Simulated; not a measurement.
# GeH₂ (singlet): correlated methods under varied settings at scale of all distances = 1.774

Aim: run GeH₂ (singlet) at one geometry under a spread of methods and options, and see what each costs and gives.

Program: an electronic-structure code, Gaussian basis. Level of theory: the settings change from run to run. These are calculated values, not measurements.

17 further runs of the same task are left out: 3 for a mislabelled method, 11 that didn't finish, 3 set aside as unsound or not needed.

### 1 What is computed

The geometry derives from a PBE0/def2-TZVP stationary point (not a proven minimum). All distances are scaled together. No spin-orbit coupling is included. The filled d shell of Ge may be among the frozen orbitals whatever the setting's name suggests; the logs give the count.

3 atoms, charge 0, spin multiplicity 1.

Atoms are counted from 1 here; the program's logs count them from 0.

No contacts short enough for the rule that draws bonds.

### 2 MRCISD+Q(6,5)/STO-3G

The input, in.yaml:

```yaml
crystal:
  periodic: [false, false, false]
  atoms:
    - {symbol: Ge, position_ang: [0.000000, -0.053691, 0.000000]}
    - {symbol: H, position_ang: [0.000000, 1.934696, -2.010809]}
    - {symbol: H, position_ang: [0.000000, 1.934688, 2.010817]}
basis:
  gaussian: {orbitals: STO-3G}
correlation: {method: fic_mrcisd_q, electrons: outside_noble_gas, active_space: {window: {electrons: 6, orbitals: 5}}}
```

Launch:

```bash
$ dft run in.yaml --threads 1 --pin off --events-out ev --progress --plain --max-ram 2393MiB
```

Output:

```text
Functional definition: HF
  name "HF"
  cite "Fock, Z. Phys. 61, 126 (1930) doi:10.1007/BF01340294"
  parent pbe
  exchange = exact_x
  correlation = 0
191 factors; integrals over basis functions are off by at most 1.6e-5 eV
mean field evaluation 1: about -55840.1604 eV, gradient 2.1e1 eV
mean field evaluation 2: about -55840.1676 eV, gradient 2.1e1 eV
mean field evaluation 4: about -55847.8785 eV, gradient 3.8e0 eV
mean field evaluation 8: about -55847.9813 eV, gradient 2.3e-2 eV
mean field evaluation 16: about -55842.5687 eV, gradient 3.1e-2 eV
mean field evaluation 32: about -55844.6503 eV, gradient 1.6e1 eV
mean field evaluation 64: about -55844.4988 eV, gradient 8.2e0 eV
mean field evaluation 96: about -55847.9813 eV, gradient 4.4e-5 eV
mean field -55847.98134875 eV, -2052.3754594451 hartree, gradient 7.4e-6 eV, S^2 0.000000; 8 other end points of the search recorded, 0 dependent functions left out; unrestricted orbitals would lower it
reference -55847.98134875 eV, -2052.3754594451 hartree; 17, 17 occupied and 3, 3 virtual orbitals, 191 factors
state -55854.09390595 eV, -2052.6000917792 hartree
contracted CI cycle   1: correlation 0.00000000 eV, 0.0000000000 hartree, residual 2.57e0 eV
contracted CI cycle   2: correlation -0.35330649 eV, -0.0129837741 hartree, residual 2.39e-1 eV
contracted CI cycle   3: correlation -0.35562580 eV, -0.0130690070 hartree, residual 4.71e-2 eV
contracted CI cycle   4: correlation -0.35572830 eV, -0.0130727741 hartree, residual 1.57e-2 eV
contracted CI cycle   5: correlation -0.35574475 eV, -0.0130733785 hartree, residual 5.27e-3 eV
contracted CI cycle   6: correlation -0.35574577 eV, -0.0130734158 hartree, residual 1.58e-3 eV
contracted CI cycle   7: correlation -0.35574629 eV, -0.0130734352 hartree, residual 4.45e-4 eV
state -55854.09390595 eV, -2052.6000917792 hartree; corrected -55854.45650607 eV, -2052.6134170877 hartree
Total energy: -55854.45650607 eV, -2052.6134170877 hartree
```

Run time: 1.4 s. Hardware: 1 thread of Intel Xeon Platinum 8259CL at 2.50GHz, shared host.

From the report: 52 determinants; active occupations 2.00, 1.48, 1.47, 0.53, 0.53.

### 3 CCSD(T) on UHF/6-31G*

The input, in.yaml:

```yaml
crystal:
  periodic: [false, false, false]
  atoms:
    - {symbol: Ge, position_ang: [0.000000, -0.053691, 0.000000]}
    - {symbol: H, position_ang: [0.000000, 1.934696, -2.010809]}
    - {symbol: H, position_ang: [0.000000, 1.934688, 2.010817]}
basis:
  gaussian: {orbitals: "6-31G*"}
magnetization: {spin_polarized: true, initial_magnetization: 0}
correlation: {method: ccsd_t, electrons: all}
```

The command is unchanged.

Output:

```text
Functional definition: HF
  name "HF"
  cite "Fock, Z. Phys. 61, 126 (1930) doi:10.1007/BF01340294"
  parent pbe
  exchange = exact_x
  correlation = 0
376 factors; integrals over basis functions are off by at most 3.1e-4 eV
mean field evaluation 1: about -56487.0756 eV, gradient 1.1e1 eV
mean field evaluation 2: about -56487.0750 eV, gradient 1.1e1 eV
mean field evaluation 4: about -56489.4978 eV, gradient 1.5e0 eV
mean field evaluation 8: about -56489.5163 eV, gradient 1.2e-2 eV
mean field evaluation 16: about -56489.5163 eV, gradient 4.4e-6 eV
mean field evaluation 32: about -56491.5690 eV, gradient 2.5e0 eV
mean field evaluation 64: about -56492.0304 eV, gradient 7.0e-1 eV
mean field evaluation 96: about -56491.9450 eV, gradient 1.1e0 eV
mean field evaluation 128: about -56491.9888 eV, gradient 3.0e-1 eV
mean field evaluation 160: about -56490.9120 eV, gradient 5.8e0 eV
mean field evaluation 192: about -56491.9641 eV, gradient 2.5e0 eV
mean field evaluation 224: about -56491.8572 eV, gradient 1.4e0 eV
mean field evaluation 256: about -56489.9695 eV, gradient 4.3e-1 eV
mean field evaluation 288: about -56489.9758 eV, gradient 6.8e-3 eV
mean field evaluation 320: about -56491.8702 eV, gradient 1.6e-2 eV
mean field evaluation 352: about -56487.6048 eV, gradient 4.6e-4 eV
mean field evaluation 384: about -56491.5856 eV, gradient 3.9e0 eV
mean field evaluation 416: about -56485.0716 eV, gradient 1.1e-1 eV
mean field evaluation 448: about -56484.9838 eV, gradient 4.9e-1 eV
mean field evaluation 480: about -56486.9284 eV, gradient 7.3e0 eV
mean field evaluation 512: about -56484.5082 eV, gradient 1.8e-3 eV
mean field evaluation 544: about -56484.1658 eV, gradient 2.9e-2 eV
mean field evaluation 576: about -56491.8868 eV, gradient 2.3e-3 eV
mean field evaluation 608: about -56491.8702 eV, gradient 4.7e-3 eV
mean field evaluation 640: about -56487.4739 eV, gradient 6.1e-3 eV
mean field evaluation 672: about -56487.6048 eV, gradient 1.9e-3 eV
mean field evaluation 704: about -56486.5792 eV, gradient 1.4e0 eV
mean field evaluation 736: about -56490.6511 eV, gradient 2.0e-3 eV
mean field evaluation 768: about -56492.0375 eV, gradient 5.3e-1 eV
mean field evaluation 800: about -56491.4511 eV, gradient 5.1e-1 eV
mean field evaluation 832: about -56490.1056 eV, gradient 2.1e-3 eV
mean field evaluation 864: about -56489.3948 eV, gradient 4.5e0 eV
mean field evaluation 896: about -56491.8410 eV, gradient 1.6e0 eV
mean field evaluation 928: about -56490.6511 eV, gradient 7.6e-3 eV
mean field evaluation 960: about -56491.5689 eV, gradient 3.0e-2 eV
mean field evaluation 992: about -56489.9253 eV, gradient 1.3e-2 eV
mean field evaluation 1024: about -56489.9035 eV, gradient 3.0e-4 eV
mean field -56492.04746512 eV, -2076.0444526582 hartree, gradient 2.8e-6 eV, S^2 1.697034; 27 other end points of the search recorded, 0 dependent functions left out
determinant -56492.04746512 eV, -2076.0444526582 hartree, with singles and doubles -56499.43195969 eV, -2076.3158278280 hartree
determinant -56491.88677724 eV, -2076.0385474874 hartree, with singles and doubles -56499.10749101 eV, -2076.3039038241 hartree
determinant -56491.87021191 eV, -2076.0379387227 hartree, with singles and doubles -56499.09511646 eV, -2076.3034490678 hartree
determinant -56491.75755819 eV, -2076.0337987751 hartree, with singles and doubles -56499.21152754 eV, -2076.3077270961 hartree
determinant -56491.56896025 eV, -2076.0268679286 hartree, with singles and doubles -56498.85889327 eV, -2076.2947680255 hartree
determinant -56490.65111479 eV, -2075.9931377299 hartree, with singles and doubles -56499.12807879 eV, -2076.3046604109 hartree
determinant -56490.58798977 eV, -2075.9908179282 hartree, with singles and doubles -56497.72377838 eV, -2076.2530533230 hartree
determinant -56490.10556301 eV, -2075.9730890718 hartree, with singles and doubles -56497.68092667 eV, -2076.2514785515 hartree
determinant -56489.97586829 eV, -2075.9683228786 hartree, with singles and doubles -56497.56994171 eV, -2076.2473999295 hartree
determinant -56489.92495602 eV, -2075.9664518872 hartree, with singles and doubles -56497.28928842 eV, -2076.2370861115 hartree
determinant -56489.90345890 eV, -2075.9656618829 hartree, with singles and doubles -56497.28195861 eV, -2076.2368167458 hartree
determinant -56492.04746512 eV, -2076.0444526582 hartree, with singles and doubles -56499.53208189 eV, -2076.3195072510 hartree
determinant -56491.88677724 eV, -2076.0385474874 hartree, with singles and doubles -56499.15838751 eV, -2076.3057742359 hartree
determinant -56491.87021191 eV, -2076.0379387227 hartree, with singles and doubles -56499.13923431 eV, -2076.3050703689 hartree
determinant -56491.75755819 eV, -2076.0337987751 hartree, with singles and doubles -56499.50050052 eV, -2076.3183466571 hartree
determinant -56490.65111479 eV, -2075.9931377299 hartree, with singles and doubles -56499.13237014 eV, -2076.3048181154 hartree
determinant -56490.79490827 eV, -2075.9984220428 hartree, with singles and doubles -56499.41525350 eV, -2076.3152138869 hartree
determinant -56490.79490827 eV, -2075.9984220428 hartree, with singles and doubles -56499.53869257 eV, -2076.3197501890 hartree
determinant -56489.51632880 eV, -2075.9514351141 hartree, with singles and doubles -56499.58855732 eV, -2076.3215826849 hartree
reference -56492.04746512 eV, -2076.0444526582 hartree; 17, 17 occupied and 22, 22 virtual orbitals, 376 factors
second order -7.41836879 eV of doubles, -0.00000000 eV of singles
cycle   1  -7.48461556 eV  change    1.2e-6 eV  update   2.2e-6
perturbative correction -0.22958197 eV, -0.0084369819 hartree
WARN: the results are in doubt because among natural orbitals full CI differs from the method by -0.098 eV
Total energy: -56499.76166266 eV, -2076.3279441888 hartree
In doubt: among natural orbitals full CI differs from the method by -0.098 eV
```

Run time: 56 s. Hardware: 1 thread of Intel Xeon Platinum 8259CL at 2.50GHz, shared host.

From the report: ⟨S²⟩ of the determinant 1.697 (pure singlet: 0.00); correlation -7.7142 eV; T1 0.034; largest double amplitude 0.17. The determinant is far from a pure spin state, so its energy mixes those of several spin states (harmless only where they are near-degenerate, as at dissociation). Mind the lines of doubt at the end of the log.

### 4 CCSDT(Q) on RHF/def2-TZVP

The input, in.yaml:

```yaml
crystal:
  periodic: [false, false, false]
  atoms:
    - {symbol: Ge, position_ang: [0.000000, -0.053691, 0.000000]}
    - {symbol: H, position_ang: [0.000000, 1.934696, -2.010809]}
    - {symbol: H, position_ang: [0.000000, 1.934688, 2.010817]}
basis:
  gaussian: {orbitals: def2-TZVP}
magnetization: {spin_polarized: false}
correlation: {method: ccsdt_q, electrons: outside_noble_gas}
scf: {lower_state_search: light}
output: {forces: true}
```

Same command.

Output:

```text
Functional definition: HF
  name "HF"
  cite "Fock, Z. Phys. 61, 126 (1930) doi:10.1007/BF01340294"
  parent pbe
  exchange = exact_x
  correlation = 0
685 factors; integrals over basis functions are off by at most 1.9e-7 eV
mean field evaluation 1: about -56494.8590 eV, gradient 1.7e1 eV
mean field evaluation 2: about -56494.8716 eV, gradient 1.7e1 eV
mean field evaluation 4: about -56497.4861 eV, gradient 2.5e0 eV
mean field evaluation 8: about -56497.5127 eV, gradient 1.6e-1 eV
mean field evaluation 16: about -56494.8602 eV, gradient 1.7e1 eV
mean field evaluation 32: about -56481.5613 eV, gradient 2.3e1 eV
mean field evaluation 64: about -56492.5017 eV, gradient 2.1e-1 eV
mean field -56497.51322187 eV, -2076.2453155139 hartree, gradient 1.6e-6 eV, S^2 0.000000; 1 other end points of the search recorded, 0 dependent functions left out; unrestricted orbitals would lower it
mean field evaluation 96: about -56499.6127 eV, gradient 1.3e-3 eV
mean field evaluation 128: about -56499.6531 eV, gradient 3.7e0 eV
mean field evaluation 160: about -56499.7832 eV, gradient 2.5e-1 eV
mean field evaluation 192: about -56499.6787 eV, gradient 3.6e-2 eV
mean field evaluation 224: about -56499.6652 eV, gradient 1.3e-1 eV
mean field evaluation 256: about -56499.7611 eV, gradient 3.1e0 eV
unrestricted determinant -56499.85017538 eV, -2076.3311969712 hartree, S^2 1.6890
14 core orbitals not correlated: weight in the atoms' cores, before any rotation towards them, 1.000 or more for the frozen orbitals, at most 0.000 for the correlated occupied ones
reference -56497.51322187 eV, -2076.2453155139 hartree; 3, 3 occupied and 43, 43 virtual orbitals, 685 factors
second order -3.18799555 eV of doubles, -0.00000000 eV of singles
cycle   1  -3.83499006 eV  change   -6.5e-1 eV  update   1.7e-1
cycle   2  -4.45688263 eV  change   -6.2e-1 eV  update   1.1e-1
cycle   3  -5.12191540 eV  change   -6.7e-1 eV  update   7.6e-2
cycle   4  -5.01406574 eV  change    1.1e-1 eV  update   1.8e-2
cycle   5  -5.07179843 eV  change   -5.8e-2 eV  update   1.3e-2
cycle   6  -5.09438614 eV  change   -2.3e-2 eV  update   7.3e-3
cycle   7  -5.08085033 eV  change    1.4e-2 eV  update   4.9e-3
cycle   8  -5.09148485 eV  change   -1.1e-2 eV  update   2.9e-3
cycle   9  -5.10138176 eV  change   -9.9e-3 eV  update   1.3e-3
cycle  10  -5.09783590 eV  change    3.5e-3 eV  update   5.7e-4
cycle  11  -5.09873447 eV  change   -9.0e-4 eV  update   2.7e-4
cycle  12  -5.09891385 eV  change   -1.8e-4 eV  update   1.3e-4
cycle  13  -5.09904230 eV  change   -1.3e-4 eV  update   6.4e-5
cycle  14  -5.09907023 eV  change   -2.8e-5 eV  update   3.6e-5
cycle  15  -5.09906979 eV  change    4.5e-7 eV  update   2.2e-5
cycle  16  -5.09906459 eV  change    5.2e-6 eV  update   1.3e-5
cycle  17  -5.09906871 eV  change   -4.1e-6 eV  update   4.7e-6
cycle  18  -5.09906943 eV  change   -7.2e-7 eV  update   2.3e-6
cycle  19  -5.09907187 eV  change   -2.4e-6 eV  update   1.1e-6
cycle  20  -5.09907315 eV  change   -1.3e-6 eV  update   3.6e-7
cycle  21  -5.09907256 eV  change    5.9e-7 eV  update   2.5e-7
cycle  22  -5.09907203 eV  change    5.3e-7 eV  update   1.8e-7
cycle  23  -5.09907189 eV  change    1.4e-7 eV  update   1.1e-7
perturbative correction 0.00306080 eV, 0.0001124825 hartree
the calculation of the forces begins
Total energy: -56502.60923296 eV, -2076.4325904671 hartree
Atom 0 at     0.000000    -0.053691     0.000000 Å, force    -0.000000     1.799820     0.000004 eV/Å
Atom 1 at     0.000000     1.934696    -2.010809 Å, force     0.000000    -0.899912     0.902763 eV/Å
Atom 2 at     0.000000     1.934688     2.010817 Å, force     0.000000    -0.899908    -0.902766 eV/Å
Dipole moment:     0.000000    -0.407539    -0.000001 e Å
```

It took 62 s on 1 thread of Intel Xeon Platinum 8259CL at 2.50GHz, shared host; peak memory 0.69 GiB.

From the report: correlation -5.0960 eV; T1 0.071; largest double amplitude 0.27.

(Continued in part 2 of 2.)
